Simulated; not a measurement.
# Ta2C: symmetry broken, then relaxed

This session takes Ta2C and sets out to disturb the structure and relax it again and break the symmetry and see whether a relaxation comes back.

Computed with an electronic-structure code (DFT PBEsol, scalar-relativistic, plane waves, PAW, unless a step's input says otherwise).

2 further runs of the same task are left out: 2 set aside as unsound or not needed.

## Step 1: The starting structure

It takes space group P-3m1 (No. 164, trigonal). Conventional cell: a = 3.095 Å, b = 3.095 Å, c = 4.921 Å, α = 90.00°, β = 90.00°, γ = 120.00°. Ta (site symmetry 3m) has 3 C at 2.18 Å as nearest neighbours. Around C (site symmetry -3m) lie 6 Ta at 2.18 Å.

Coordinates:

```cif
data_structure
_symmetry_space_group_name_H-M 'P 1'
_symmetry_Int_Tables_number 1
_cell_length_a 3.0953
_cell_length_b 4.9211
_cell_length_c 5.3612
_cell_angle_alpha 90.000
_cell_angle_beta 90.000
_cell_angle_gamma 90.000
_cell_volume 81.66
loop_
_atom_site_label
_atom_site_type_symbol
_atom_site_fract_x
_atom_site_fract_y
_atom_site_fract_z
_atom_site_occupancy
Ta1 Ta 0.50000 0.74712 0.16667 1
Ta2 Ta 0.00000 0.74712 0.66667 1
Ta3 Ta 0.00000 0.25288 0.33333 1
Ta4 Ta 0.50000 0.25288 0.83333 1
C1 C 0.00000 0.00000 0.00000 1
C2 C 0.50000 0.00000 0.50000 1
```

It is built from the cell relaxed beforehand with the same method (13.61 Å³/atom).

## Step 2: The undisturbed cell

input.yaml reads:

```yaml
crystal:
  lattice:
    - [-3.0953006932, 0.0, 0.0]
    - [0.0, 0.0, -4.9210803033]
    - [0.0, -5.3612180653, 0.0]
  atoms:
    - { symbol: Ta, position: [0.5, 0.7471238058, 0.1666666667] }
    - { symbol: Ta, position: [0.0, 0.7471238058, 0.6666666667] }
    - { symbol: Ta, position: [0.0, 0.2528761942, 0.3333333333] }
    - { symbol: Ta, position: [0.5, 0.2528761942, 0.8333333333] }
    - { symbol: C, position: [0.0, 0.0, 0.0] }
    - { symbol: C, position: [0.5, 0.0, 0.5] }
basis:
  ecutwfc: 420
kpoints:
  mp_grid: { grid: [12, 8, 6] }
hamiltonian:
  xc: pbesol
scf:
  occupations: { method: gaussian, width: 0.15 }
output:
  forces: true
  stress: true
  eigenvalues: true
  write_density: true
  write_potential: true
  elf: true
  volumetric_format: npy
```

Started as:

```
$ dft run input.yaml --threads 2 --pin off --max-ram 5120MiB --backend cpu --events-out ev --progress --plain --runs-dir out
```

The program printed, cut to the lines that bear on the results:

```text
Warning: RAYON_NUM_THREADS=2 ignored (pool sized by the plan → 2); use --threads N
[...]
Pseudopotentials: kind: paw
Pseudopotential: Ta, paw, valence charge 13, recommended cutoff 420 eV (normal), Ta.paw
Pseudopotential: C, paw, valence charge 4, recommended cutoff 420 eV (normal), C.paw
Functional definition: PBEsol
[...]
Crystal: 6 atoms, lattice volume = 81.663 Å³
Basis set: ecut = 420 eV, 1603 PW (Γ), exchange–correlation on 48×72×72 points (8 copies of the dense FFT grid, shifted against one another)
Bands: 36, of which v1, the nominal top of the filled ones, is band 30 counted from 1 (29 counted from 0)
Symmetry: 8 space group operations
Space group: P-3m1 (ITA 164), of the structure as read, at distance tolerance 4.3e-5 Å
[...]
SCF converged after 6 iterations
Free energy (F): -39723.357904 eV
[...]
E sigma→0 (E₀):  -39723.351391 eV
Entropy (-TS):   -0.013027 eV (-2.171 meV/atom)
Fermi energy:    18.593800 eV
[...]
--- Forces (eV/Å), atoms counted from 1 ---
  atom   1  Ta     0.00000000    -0.00094414     0.01859134
  atom   2  Ta     0.00000000    -0.00094414     0.01859134
  atom   3  Ta    -0.00000000     0.00094414    -0.01859134
  atom   4  Ta    -0.00000000     0.00094414    -0.01859134
  atom   5  C      0.00000000     0.00000000     0.00000000
  atom   6  C      0.00000000     0.00000000     0.00000000
[...]
--- Stress (GPa, compression-positive) ---
        0.029060      -0.000000      -0.000000
       -0.000000       0.027128       0.059639
       -0.000000       0.059639      -0.062610
  P = ⅓ Tr σ = -0.0021 GPa (-0.021 kbar)
--- Band table (eV; the first three rows and the last of 182) ---
[...]
```

Run time: 17 s. Hardware: 2 threads of Arm Neoverse V1, shared host; peak memory 0.61 GiB.

Density in a lattice plane of the grid's cell (edges 4.92 and 5.36 Å, at 0.000 of the third edge), which holds Ta and C.

Ten even steps from '0' (0.15 e/Å³) to '9' (4.52 e/Å³):
```
3321000000000000000123
2211000000000000000112
1100000000000000111111
0000000000000023443210
0000000000000258997420
0000000000001379889730
0000000000001389889730
0000000000000269998520
0000000000000135664210
0000122100000001221000
0012466531000000000000
0025899962000000000000
0037988983100000000000
0037988973100000000000
0024799852000000000000
0012344320000000000000
1111111000000000000001
2211000000000000000112
3321000000000000000123
3331100000000000001133
```
Columns run along the first of these edges and rows up along the second, over one cell in 22 and 20 even steps from the bottom left corner. Atoms in the plane (fractional): Ta at (0.75, 0.67), Ta at (0.25, 0.33), C at (0.00, 0.00).

ELF in the same plane.

Ten even steps from ' ' (0.01) to '@' (0.76):
```
--++%%@@@@##++====++++++++====--==**%%@@%%++
%%@@@@@@##++======++**++==--::::::--++%%@@@@
@@@@@@##++==--==++****++--....::------==**@@
**##**++======++**##**==::::++##%%%%**==--==
--==========++##%%%%##==::++%%@@%%%%@@%%==::
..::--====++##%%@@@@##----##@@**::::##@@**::
..::--====++##%%@@@@##----##@@++....**@@##::
::--------==++**##%%**==--**@@%%****%%%%++::
::--::::..::::--==++++==::--##@@@@@@%%++::..
--::..::--++++==------==------==++++--::..::
::..::++%%@@@@@@##--::==++++==--::::..::::--
::::++%%%%****%%@@**--==**%%##**++==--------
..::##@@**....++@@##----##@@@@%%##++====--::
..::**@@##::::**@@##----##@@@@%%##++====--::
--::==%%@@%%%%@@%%++::==##%%%%##++==========
**==--==**%%%%##++::::==**##**++======++**##
@@@@**==------::....--++****++==--==++##@@@@
%%@@@@%%++--::::::--==++**++======++##@@@@@@
--++%%@@%%**==--====++++++++====++##@@@@%%++
  ..##@@@@##++====++++++++++====++##@@@@##..
```
Columns run along the first of these edges and rows up along the second, over one cell in 22 and 20 even steps from the bottom left corner. Atoms in the plane (fractional): Ta at (0.75, 0.67), Ta at (0.25, 0.33), C at (0.00, 0.00).

Both are smooth fields of the valence electrons: close to the nuclei they are not physical.

Maxima of ELF outside the ion cores: 0.78 in the shell around C, 0.7 Å from C; 0.77 beside C, off the lines to its neighbours, 0.8 Å from C; 0.75 between the atoms, 1.7 Å from Ta.

The cell is repeated 2 times, 6 atoms in all. The reference gives a free energy of -39723.3579 eV, pressure 0.00 GPa, largest force 0.019 eV/Å and gap on the mesh none (metal).

## Step 3: Breaking the symmetry

A zone-boundary wave of random shape, sigma 0.1 Å. Displacements in the unstrained cell, with the mean shift removed:

```
atom  ux (Å)  uy (Å)  uz (Å)
 Ta1  -0.034  -0.051  -0.089
 Ta2   0.034   0.051   0.089
 Ta3  -0.016   0.092  -0.135
 Ta4   0.016  -0.092   0.135
  C5  -0.174  -0.143   0.094
  C6   0.174   0.143  -0.094
```

## Step 4: The disturbed cell, one point

input.yaml reads:

```yaml
crystal:
  lattice:
    - [-3.0953006932, 0.0, 0.0]
    - [0.0, 0.0, -4.9210803033]
    - [0.0, -5.3612180653, 0.0]
  atoms:
    - { symbol: Ta, position: [0.5108822578, 0.7652612496, 0.1762237506] }
    - { symbol: Ta, position: [-0.0108822578, 0.728986362, 0.6571095828] }
    - { symbol: Ta, position: [0.0053066835, 0.2802849331, 0.3161859196] }
    - { symbol: Ta, position: [0.4946933165, 0.2254674553, 0.850480747] }
    - { symbol: C, position: [0.0562749638, -0.0190110286, 0.0266351916] }
    - { symbol: C, position: [0.4437250362, 0.0190110286, 0.4733648084] }
basis:
  ecutwfc: 420
kpoints:
  mp_grid: { grid: [12, 8, 6] }
hamiltonian:
  xc: pbesol
scf:
  occupations: { method: gaussian, width: 0.15 }
output:
  forces: true
  stress: true
  eigenvalues: true
```

Started as:

```
$ dft run input.yaml --threads 2 --pin off --max-ram 5120MiB --backend cpu --events-out ev --progress --plain --runs-dir out
```

The program printed, cut to the lines that bear on the results:

```text
Warning: RAYON_NUM_THREADS=2 ignored (pool sized by the plan → 2); use --threads N
[...]
[... 4 set-up lines as earlier in the session ...]
[...]
Crystal: 6 atoms, lattice volume = 81.663 Å³
[...]
  atom   3  Ta     0.91556332    -1.83260000     0.98106045
  atom   4  Ta    -1.29077565     3.12286797    -1.72011504
  atom   5  C      4.47749420     3.01541495    -1.46808999
  atom   6  C     -2.63291384    -3.54420435     0.55351719
[...]
--- Stress (GPa, compression-positive) ---
        7.897380       1.904593      -2.753836
        1.904593       7.417710      -0.838619
       -2.753836      -0.838619       7.199048
  P = ⅓ Tr σ = 7.5047 GPa (75.047 kbar)
--- Band table (eV; the first three rows and the last of 292) ---
[...]
```

It took 35 s on 2 threads of Arm Neoverse V1, shared host; peak memory 0.81 GiB.

(Part 1 of 3 ends here.)
